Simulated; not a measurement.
# GeAsH (singlet): one geometry, many settings at a displaced geometry (v1)

Aim: run GeAsH (singlet) at one geometry under a spread of methods and options, and see what each costs and gives.

Program: an electronic-structure code, Gaussian basis. Level of theory: the settings change from run to run. These are calculated values, not measurements.

26 further runs of the same task are left out: 16 that didn't finish, 10 set aside as unsound or not needed.

### 1 The geometry

The geometry is a PBE0/def2-TZVP stationary point (not a proven minimum) with its atoms shifted at random (size 0.040 Å). No spin-orbit coupling is included. The filled d shell of Ge, As may be among the frozen orbitals whatever the setting's name suggests; the logs give the count.

3 atoms, charge 0, spin multiplicity 1.

Atoms are counted from 1 here; the program's logs count them from 0.

Bond lengths: Ge1–As2 2.102 Å, Ge1–H3 1.473 Å. Angles: As2–Ge1–H3 177.8°.

Coordinates:

| atom | x (Å) | y (Å) | z (Å) |
| --- | --- | --- | --- |
| Ge1 | -0.01543 | -0.00901 | 0.21004 |
| As2 | -0.01627 | -0.02515 | -1.89211 |
| H3 | 0.03170 | 0.03416 | 1.68207 |

### 2 MRCISD+Q(relaxed)(4,4)/cc-pVDZ

Contents of in.yaml:

```yaml
crystal:
  periodic: [false, false, false]
  atoms:
    - {symbol: Ge, position_ang: [-0.015433, -0.009008, 0.210040]}
    - {symbol: As, position_ang: [-0.016266, -0.025151, -1.892113]}
    - {symbol: H, position_ang: [0.031698, 0.034159, 1.682073]}
basis:
  gaussian: {orbitals: cc-pVDZ}
correlation: {method: fic_mrcisd_q_relaxed, electrons: outside_noble_gas, active_space: {window: {electrons: 4, orbitals: 4}}}
```

On the command line:

```sh
$ dft run in.yaml --threads 1 --pin off --events-out ev --progress --plain --max-ram 2393MiB
```

Output, cut to the lines that bear on the results:

```text
Functional definition: HF
  name "HF"
  cite "Fock, Z. Phys. 61, 126 (1930) doi:10.1007/BF01340294"
  parent pbe
[...]
700 factors; integrals over basis functions are off by at most 1.3e-3 eV
[...]
mean field -117282.08425436 eV, -4310.0370996958 hartree, gradient 1.3e-6 eV, S^2 0.000000; 0 other end points of the search recorded, 0 dependent functions left out; unrestricted orbitals would lower it
reference -117282.08425436 eV, -4310.0370996958 hartree; 33, 33 occupied and 26, 26 virtual orbitals, 700 factors
state -117283.46300162 eV, -4310.0877677230 hartree
contracted CI cycle   1: correlation 0.00000000 eV, 0.0000000000 hartree, residual 1.45e1 eV
contracted CI cycle   2: correlation -4.20743048 eV, -0.1546202184 hartree, residual 2.72e0 eV
contracted CI cycle   3: correlation -4.37208470 eV, -0.1606711493 hartree, residual 9.13e-1 eV
contracted CI cycle   4: correlation -4.38953337 eV, -0.1613123760 hartree, residual 4.31e-1 eV
contracted CI cycle   5: correlation -4.39431894 eV, -0.1614882426 hartree, residual 1.88e-1 eV
contracted CI cycle   6: correlation -4.39527618 eV, -0.1615234202 hartree, residual 7.13e-2 eV
contracted CI cycle   7: correlation -4.39540328 eV, -0.1615280913 hartree, residual 2.82e-2 eV
contracted CI cycle   8: correlation -4.39542152 eV, -0.1615287616 hartree, residual 1.28e-2 eV
contracted CI cycle   9: correlation -4.39542535 eV, -0.1615289023 hartree, residual 4.42e-3 eV
contracted CI cycle  10: correlation -4.39542594 eV, -0.1615289240 hartree, residual 1.79e-3 eV
contracted CI cycle  11: correlation -4.39542602 eV, -0.1615289270 hartree, residual 6.26e-4 eV
state -117283.46300162 eV, -4310.0877677230 hartree; corrected -117288.33882278 eV, -4310.2669508456 hartree
Total energy: -117288.33882278 eV, -4310.2669508456 hartree
```

It took 14 s on 1 thread of AMD EPYC, shared host.

From the report: 20 determinants; active occupations 1.90, 1.90, 0.10, 0.10.

### 3 CASCI(6,7)/STO-3G

Contents of in.yaml:

```yaml
crystal:
  periodic: [false, false, false]
  atoms:
    - {symbol: Ge, position_ang: [-0.015433, -0.009008, 0.210040]}
    - {symbol: As, position_ang: [-0.016266, -0.025151, -1.892113]}
    - {symbol: H, position_ang: [0.031698, 0.034159, 1.682073]}
basis:
  gaussian: {orbitals: STO-3G}
correlation: {active_space: {window: {electrons: 6, orbitals: 7}, fixed_orbitals: true, states: [{multiplicity: 1, weights: [0.5, 0.5]}, {multiplicity: 3, weights: [1]}]}}
scf: {lower_state_search: light}
```

Same command.

Output:

```text
Functional definition: HF
  name "HF"
  cite "Fock, Z. Phys. 61, 126 (1930) doi:10.1007/BF01340294"
  parent pbe
  exchange = exact_x
  correlation = 0
450 factors; integrals over basis functions are off by at most 4.0e-8 eV
mean field evaluation 1: about -115959.5839 eV, gradient 2.4e1 eV
mean field evaluation 2: about -115959.5914 eV, gradient 2.4e1 eV
mean field evaluation 4: about -115962.5356 eV, gradient 1.6e0 eV
mean field evaluation 8: about -115962.5566 eV, gradient 6.4e-3 eV
mean field -115962.55656921 eV, -4261.5453516746 hartree, gradient 3.3e-6 eV, S^2 0.000000; 0 other end points of the search recorded, 0 dependent functions left out
reference -115962.55656921 eV, -4261.5453516746 hartree; 33, 33 occupied and 4, 4 virtual orbitals, 450 factors
state -115965.29827798 eV, -4261.6461076134 hartree
state -115960.69596560 eV, -4261.4769757531 hartree
state -115962.78672760 eV, -4261.5538098393 hartree
Total energy: -115962.89192470 eV, -4261.5576757613 hartree
```

Wall time 2.5 s (1 thread of AMD EPYC, shared host).

From the report: 625 determinants; active occupations (of the averaged states) 1.96, 1.55, 1.55, 0.45, 0.45, 0.03, 0.00.

### 4 MRCISD+Q(relaxed)(8,5)/cc-pVDZ

Contents of in.yaml:

```yaml
crystal:
  periodic: [false, false, false]
  atoms:
    - {symbol: Ge, position_ang: [-0.015433, -0.009008, 0.210040]}
    - {symbol: As, position_ang: [-0.016266, -0.025151, -1.892113]}
    - {symbol: H, position_ang: [0.031698, 0.034159, 1.682073]}
basis:
  gaussian: {orbitals: cc-pVDZ}
correlation: {method: fic_mrcisd_q_relaxed, electrons: outside_noble_gas, active_space: {window: {electrons: 8, orbitals: 5}}}
accuracy: high
scf: {lower_state_search: full}
```

Launched as before.

Output, cut to the lines that bear on the results:

```text
Functional definition: HF
  name "HF"
  cite "Fock, Z. Phys. 61, 126 (1930) doi:10.1007/BF01340294"
  parent pbe
[...]
1139 factors; integrals over basis functions are off by at most 4.5e-9 eV
[...]
mean field -117282.08439906 eV, -4310.0371050135 hartree, gradient 2.0e-8 eV, S^2 0.000000; 0 other end points of the search recorded, 0 dependent functions left out; unrestricted orbitals would lower it
reference -117282.08439906 eV, -4310.0371050135 hartree; 33, 33 occupied and 26, 26 virtual orbitals, 1139 factors
state -117282.67348247 eV, -4310.0587534296 hartree
contracted CI cycle   1: correlation -0.00000000 eV, -0.0000000000 hartree, residual 1.51e1 eV
contracted CI cycle   2: correlation -4.57930441 eV, -0.1682863330 hartree, residual 3.49e0 eV
contracted CI cycle   3: correlation -4.86735116 eV, -0.1788718558 hartree, residual 1.35e0 eV
[...]
contracted CI cycle   8: correlation -4.92294627 eV, -0.1809149386 hartree, residual 1.49e-2 eV
contracted CI cycle   9: correlation -4.92295184 eV, -0.1809151432 hartree, residual 6.28e-3 eV
contracted CI cycle  10: correlation -4.92295291 eV, -0.1809151825 hartree, residual 2.23e-3 eV
contracted CI cycle  11: correlation -4.92295303 eV, -0.1809151869 hartree, residual 6.94e-4 eV
contracted CI cycle  12: correlation -4.92295304 eV, -0.1809151873 hartree, residual 2.47e-4 eV
contracted CI cycle  13: correlation -4.92295304 eV, -0.1809151873 hartree, residual 9.61e-5 eV
contracted CI cycle  14: correlation -4.92295304 eV, -0.1809151873 hartree, residual 3.76e-5 eV
contracted CI cycle  15: correlation -4.92295304 eV, -0.1809151873 hartree, residual 1.50e-5 eV
contracted CI cycle  16: correlation -4.92295304 eV, -0.1809151873 hartree, residual 5.50e-6 eV
state -117282.67348247 eV, -4310.0587534296 hartree; corrected -117288.25501835 eV, -4310.2638710899 hartree
Total energy: -117288.25501835 eV, -4310.2638710899 hartree
```

Wall time 22 s (1 thread of AMD EPYC, shared host).

From the report: 17 determinants; active occupations 2.00, 2.00, 2.00, 1.90, 0.11.

### 5 CCSD(T) on RHF/cc-pVDZ

Contents of in.yaml:

```yaml
crystal:
  periodic: [false, false, false]
  atoms:
    - {symbol: Ge, position_ang: [-0.015433, -0.009008, 0.210040]}
    - {symbol: As, position_ang: [-0.016266, -0.025151, -1.892113]}
    - {symbol: H, position_ang: [0.031698, 0.034159, 1.682073]}
basis:
  gaussian: {orbitals: cc-pVDZ}
magnetization: {spin_polarized: false}
correlation: {method: ccsd_t, electrons: outside_noble_gas}
scf: {lower_state_search: off}
```

The command is unchanged.

Output, cut to the lines that bear on the results:

```text
Functional definition: HF
  name "HF"
  cite "Fock, Z. Phys. 61, 126 (1930) doi:10.1007/BF01340294"
  parent pbe
[...]
700 factors; integrals over basis functions are off by at most 1.3e-3 eV
[...]
mean field -117282.08425436 eV, -4310.0370996958 hartree, gradient 1.3e-6 eV, S^2 0.000000; 0 other end points of the search recorded, 0 dependent functions left out
28 core orbitals not correlated: weight in the atoms' cores, before any rotation towards them, 0.999 or more for the frozen orbitals, at most 0.001 for the correlated occupied ones
reference -117282.08425436 eV, -4310.0370996958 hartree; 5, 5 occupied and 26, 26 virtual orbitals, 700 factors
second order -5.35026029 eV of doubles, -0.00000000 eV of singles
cycle   1  -5.52227386 eV  change   -1.7e-1 eV  update   1.0e-1
[...]
cycle  10  -5.86176405 eV  change   -6.2e-6 eV  update   5.6e-6
perturbative correction -0.34355291 eV, -0.0126253365 hartree
Total energy: -117288.28957131 eV, -4310.2651408877 hartree
Checks for a lower state left out: stability, starts, cluster_reference, orbital_swaps, neighbouring_geometries, increment
```

Wall time 3.3 s (1 thread of AMD EPYC, shared host).

From the report: correlation -6.2053 eV; T1 0.022; largest double amplitude 0.14.

### 6 BCCD(T) on RHF/cc-pVDZ

in.yaml: that of step 5 with these lines changed.

```diff
@@ -9,3 +9,4 @@
 magnetization: {spin_polarized: false}
-correlation: {method: ccsd_t, electrons: outside_noble_gas}
-scf: {lower_state_search: off}
+correlation: {method: bccd_t, electrons: outside_noble_gas}
+accuracy: high
+output: {forces: true}
```

Same command.

Output, cut to the lines that bear on the results:

```text
Functional definition: HF
  name "HF"
  cite "Fock, Z. Phys. 61, 126 (1930) doi:10.1007/BF01340294"
  parent pbe
[...]
1139 factors; integrals over basis functions are off by at most 4.5e-9 eV
[...]
mean field -117282.08439906 eV, -4310.0371050135 hartree, gradient 2.0e-8 eV, S^2 0.000000; 0 other end points of the search recorded, 0 dependent functions left out; unrestricted orbitals would lower it
28 core orbitals not correlated: weight in the atoms' cores, before any rotation towards them, 0.999 or more for the frozen orbitals, at most 0.001 for the correlated occupied ones
reference -117282.08439906 eV, -4310.0371050135 hartree; 5, 5 occupied and 26, 26 virtual orbitals, 1139 factors
second order -5.35026516 eV of doubles, -0.00000000 eV of singles
cycle   1  -5.52584159 eV  change   -1.8e-1 eV  update   1.0e-1
[...]
cycle  25  -5.83616592 eV  change  -6.2e-10 eV  update  5.4e-10
perturbative correction -0.36791350 eV, -0.0135205717 hartree
[...]
Total energy: -117288.28847848 eV, -4310.2651007270 hartree
Atom 0 at    -0.015433    -0.009008     0.210040 Å, force    -0.017866    -0.012650    -0.056777 eV/Å
Atom 1 at    -0.016266    -0.025151    -1.892113 Å, force    -0.009392    -0.015262    -1.192379 eV/Å
Atom 2 at     0.031698     0.034159     1.682073 Å, force     0.027258     0.027912     1.249155 eV/Å
Dipole moment:     0.005596     0.006241     0.325354 e Å
```

Run time: 20 s. Hardware: 1 thread of AMD EPYC, shared host.

From the report: correlation -6.2041 eV; largest double amplitude 0.13.

### 7 MRCISD+Q(6,5)/cc-pVDZ

in.yaml: that of step 6 with these lines changed.

```diff
@@ -8,5 +8,4 @@
   gaussian: {orbitals: cc-pVDZ}
-magnetization: {spin_polarized: false}
-correlation: {method: bccd_t, electrons: outside_noble_gas}
+correlation: {method: fic_mrcisd_q, electrons: outside_noble_gas, active_space: {window: {electrons: 6, orbitals: 5}}}
 accuracy: high
-output: {forces: true}
+scf: {lower_state_search: light}
```

Launched as before.

Output, cut to the lines that bear on the results:

```text
Functional definition: HF
  name "HF"
  cite "Fock, Z. Phys. 61, 126 (1930) doi:10.1007/BF01340294"
  parent pbe
[...]
1139 factors; integrals over basis functions are off by at most 4.5e-9 eV
[...]
mean field -117282.08439906 eV, -4310.0371050135 hartree, gradient 2.0e-8 eV, S^2 0.000000; 0 other end points of the search recorded, 0 dependent functions left out; unrestricted orbitals would lower it
reference -117282.08439906 eV, -4310.0371050135 hartree; 33, 33 occupied and 26, 26 virtual orbitals, 1139 factors
state -117283.57030585 eV, -4310.0917110809 hartree
contracted CI cycle   1: correlation 0.00000000 eV, 0.0000000000 hartree, residual 1.44e1 eV
contracted CI cycle   2: correlation -4.13991403 eV, -0.1521390344 hartree, residual 2.68e0 eV
contracted CI cycle   3: correlation -4.29771948 eV, -0.1579382778 hartree, residual 6.98e-1 eV
[...]
contracted CI cycle   7: correlation -4.31036645 eV, -0.1584030455 hartree, residual 8.54e-3 eV
contracted CI cycle   8: correlation -4.31036804 eV, -0.1584031038 hartree, residual 2.67e-3 eV
contracted CI cycle   9: correlation -4.31036820 eV, -0.1584031097 hartree, residual 8.64e-4 eV
contracted CI cycle  10: correlation -4.31036822 eV, -0.1584031103 hartree, residual 2.99e-4 eV
contracted CI cycle  11: correlation -4.31036822 eV, -0.1584031104 hartree, residual 1.08e-4 eV
contracted CI cycle  12: correlation -4.31036822 eV, -0.1584031104 hartree, residual 3.62e-5 eV
contracted CI cycle  13: correlation -4.31036822 eV, -0.1584031104 hartree, residual 1.26e-5 eV
contracted CI cycle  14: correlation -4.31036822 eV, -0.1584031104 hartree, residual 4.52e-6 eV
contracted CI cycle  15: correlation -4.31036822 eV, -0.1584031104 hartree, residual 1.47e-6 eV
state -117283.57030585 eV, -4310.0917110809 hartree; corrected -117288.33673593 eV, -4310.2668741553 hartree
Total energy: -117288.33673593 eV, -4310.2668741553 hartree
```

It took 22 s on 1 thread of AMD EPYC, shared host.

From the report: 52 determinants; active occupations 1.99, 1.91, 1.91, 0.10, 0.10.

### 8 CCSD(T) on RHF/cc-pVTZ

Contents of in.yaml:

```yaml
crystal:
  periodic: [false, false, false]
  atoms:
    - {symbol: Ge, position_ang: [-0.015433, -0.009008, 0.210040]}
    - {symbol: As, position_ang: [-0.016266, -0.025151, -1.892113]}
    - {symbol: H, position_ang: [0.031698, 0.034159, 1.682073]}
basis:
  gaussian: {orbitals: cc-pVTZ}
magnetization: {spin_polarized: false}
correlation: {method: ccsd_t, electrons: outside_noble_gas}
scf: {lower_state_search: full}
```

The command is unchanged.

Output, cut to the lines that bear on the results:

```text
Functional definition: HF
  name "HF"
  cite "Fock, Z. Phys. 61, 126 (1930) doi:10.1007/BF01340294"
  parent pbe
[...]
646 factors; integrals over basis functions are off by at most 1.6e-3 eV
[...]
mean field -117286.01581726 eV, -4310.1815819675 hartree, gradient 4.7e-6 eV, S^2 0.000000; 0 other end points of the search recorded, 0 dependent functions left out; unrestricted orbitals would lower it
28 core orbitals not correlated: weight in the atoms' cores, before any rotation towards them, 0.999 or more for the frozen orbitals, at most 0.001 for the correlated occupied ones
reference -117286.01581726 eV, -4310.1815819675 hartree; 5, 5 occupied and 67, 67 virtual orbitals, 646 factors
second order -6.49211519 eV of doubles, -0.00000000 eV of singles
cycle   1  -6.60223797 eV  change   -1.1e-1 eV  update   1.0e-1
[...]
cycle  10  -6.94968070 eV  change    1.1e-5 eV  update   7.8e-6
perturbative correction -0.47601106 eV, -0.0174930837 hartree
Total energy: -117293.44150902 eV, -4310.4544711063 hartree
```

Run time: 11 s. Hardware: 1 thread of AMD EPYC, shared host.

From the report: correlation -7.4257 eV; T1 0.022; largest double amplitude 0.12.

### 9 BCCD on UHF/cc-pVDZ

Contents of in.yaml:

```yaml
crystal:
  periodic: [false, false, false]
  atoms:
    - {symbol: Ge, position_ang: [-0.015433, -0.009008, 0.210040]}
    - {symbol: As, position_ang: [-0.016266, -0.025151, -1.892113]}
    - {symbol: H, position_ang: [0.031698, 0.034159, 1.682073]}
basis:
  gaussian: {orbitals: cc-pVDZ}
magnetization: {spin_polarized: true, initial_magnetization: 0}
correlation: {method: bccd, electrons: outside_noble_gas}
accuracy: high
scf: {omitted_lower_state_checks: [cluster_reference]}
output: {forces: true}
```

Launched as before.

Output, cut to the lines that bear on the results:

```text
Functional definition: HF
  name "HF"
  cite "Fock, Z. Phys. 61, 126 (1930) doi:10.1007/BF01340294"
  parent pbe
[...]
1139 factors; integrals over basis functions are off by at most 4.5e-9 eV
[...]
mean field -117282.37726281 eV, -4310.0478675576 hartree, gradient 2.5e-8 eV, S^2 0.856758; 3 other end points of the search recorded, 0 dependent functions left out
28 core orbitals not correlated: weight in the atoms' cores, before any rotation towards them, 0.998 or more for the frozen orbitals, at most 0.001 for the correlated occupied ones
reference -117282.37726281 eV, -4310.0478675576 hartree; 5, 5 occupied and 26, 26 virtual orbitals, 1139 factors
second order -4.26325909 eV of doubles, -0.00000000 eV of singles
cycle   1  -4.84740448 eV  change   -5.8e-1 eV  update   1.1e-1
[...]
cycle  34  -5.53219928 eV  change  -2.2e-10 eV  update  4.7e-10
WARN: the results are in doubt because among natural orbitals full CI differs from the method by -0.080 eV
[...]
Total energy: -117287.90946209 eV, -4310.2511721315 hartree
Atom 0 at    -0.015433    -0.009008     0.210040 Å, force    -0.015033    -0.013713    -0.462012 eV/Å
Atom 1 at    -0.016266    -0.025151    -1.892113 Å, force    -0.009577    -0.011897    -0.721036 eV/Å
Atom 2 at     0.031698     0.034159     1.682073 Å, force     0.024610     0.025610     1.183048 eV/Å
Dipole moment:     0.005878     0.006634     0.352443 e Å
In doubt: among natural orbitals full CI differs from the method by -0.080 eV
Checks for a lower state left out: cluster_reference
```

It took 49 s on 1 thread of AMD EPYC, shared host.

From the report: ⟨S²⟩ of the determinant 0.857 (pure singlet: 0.00); correlation -5.5322 eV; largest double amplitude 0.13. The determinant is far from a pure spin state, so its energy mixes those of several spin states (harmless only where they are near-degenerate, as at dissociation). Mind the lines of doubt at the end of the log.

### 10 CCSDT on RHF/6-31G*

Contents of in.yaml:

```yaml
crystal:
  periodic: [false, false, false]
  atoms:
    - {symbol: Ge, position_ang: [-0.015433, -0.009008, 0.210040]}
    - {symbol: As, position_ang: [-0.016266, -0.025151, -1.892113]}
    - {symbol: H, position_ang: [0.031698, 0.034159, 1.682073]}
basis:
  gaussian: {orbitals: "6-31G*"}
magnetization: {spin_polarized: false}
correlation: {method: ccsdt, electrons: outside_noble_gas}
scf: {lower_state_search: light}
output: {forces: true}
```

Launched as before.

Output, cut to the lines that bear on the results:

```text
Functional definition: HF
  name "HF"
  cite "Fock, Z. Phys. 61, 126 (1930) doi:10.1007/BF01340294"
  parent pbe
[...]
1104 factors; integrals over basis functions are off by at most 1.2e-7 eV
[...]
mean field -117267.89302896 eV, -4309.5155817815 hartree, gradient 3.6e-6 eV, S^2 0.000000; 0 other end points of the search recorded, 0 dependent functions left out; unrestricted orbitals would lower it
28 core orbitals not correlated: weight in the atoms' cores, before any rotation towards them, 0.999 or more for the frozen orbitals, at most 0.001 for the correlated occupied ones
reference -117267.89302896 eV, -4309.5155817815 hartree; 5, 5 occupied and 39, 39 virtual orbitals, 1104 factors
second order -5.18553735 eV of doubles, -0.00000000 eV of singles
cycle   1  -5.33749137 eV  change   -1.5e-1 eV  update   1.2e-1
[...]
cycle  15  -6.04132436 eV  change   -4.4e-7 eV  update   7.7e-7
[...]
Total energy: -117273.93435331 eV, -4309.7375963566 hartree
Atom 0 at    -0.015433    -0.009008     0.210040 Å, force    -0.028572    -0.021246    -0.227885 eV/Å
Atom 1 at    -0.016266    -0.025151    -1.892113 Å, force    -0.008428    -0.015259    -1.281007 eV/Å
Atom 2 at     0.031698     0.034159     1.682073 Å, force     0.037000     0.036505     1.508891 eV/Å
Dipole moment:     0.008262     0.008427     0.374138 e Å
```

It took 82 s on 1 thread of AMD EPYC, shared host; peak memory 0.36 GiB.

From the report: correlation -6.0413 eV; T1 0.022; largest double amplitude 0.15.

### 11 All runs side by side

 † marks a result that the program doubts.

| level | correlated | functions | energy (eV) | time |
| --- | --- | --- | --- | --- |
| MRCISD+Q(relaxed)(4,4)/cc-pVDZ | outside noble gas | 59 | -117288.3388 | 14 s |
| CASCI(6,7)/STO-3G (mean of several states) |  | 37 | -115962.8919 | 2.5 s |
| MRCISD+Q(relaxed)(8,5)/cc-pVDZ | outside noble gas | 59 | -117288.2550 | 22 s |
| CCSD(T) on RHF/cc-pVDZ | outside noble gas | 59 | -117288.2896 | 3.3 s |
| BCCD(T) on RHF/cc-pVDZ | outside noble gas | 59 | -117288.2885 | 20 s |
| MRCISD+Q(6,5)/cc-pVDZ | outside noble gas | 59 | -117288.3367 | 22 s |
| CCSD(T) on RHF/cc-pVTZ | outside noble gas | 100 | -117293.4415 | 11 s |
| BCCD on UHF/cc-pVDZ † | outside noble gas | 59 | -117287.9095 | 49 s |
| CCSDT on RHF/6-31G* | outside noble gas | 72 | -117273.9344 | 82 s |

### 12 Outcome

```
quantity                                              value
    runs                                                  9
quickest  CASCI(6,7)/STO-3G (mean of several states), 2.5 s
 slowest                          CCSDT on RHF/6-31G*, 82 s
```

What this shows: Total energies in different bases, with other cores or another treatment of relativity can't be set against each other. CCSDT on RHF/6-31G* took 33 times as long as CASCI(6,7)/STO-3G (mean of several states); the jobs differ in more than the method.
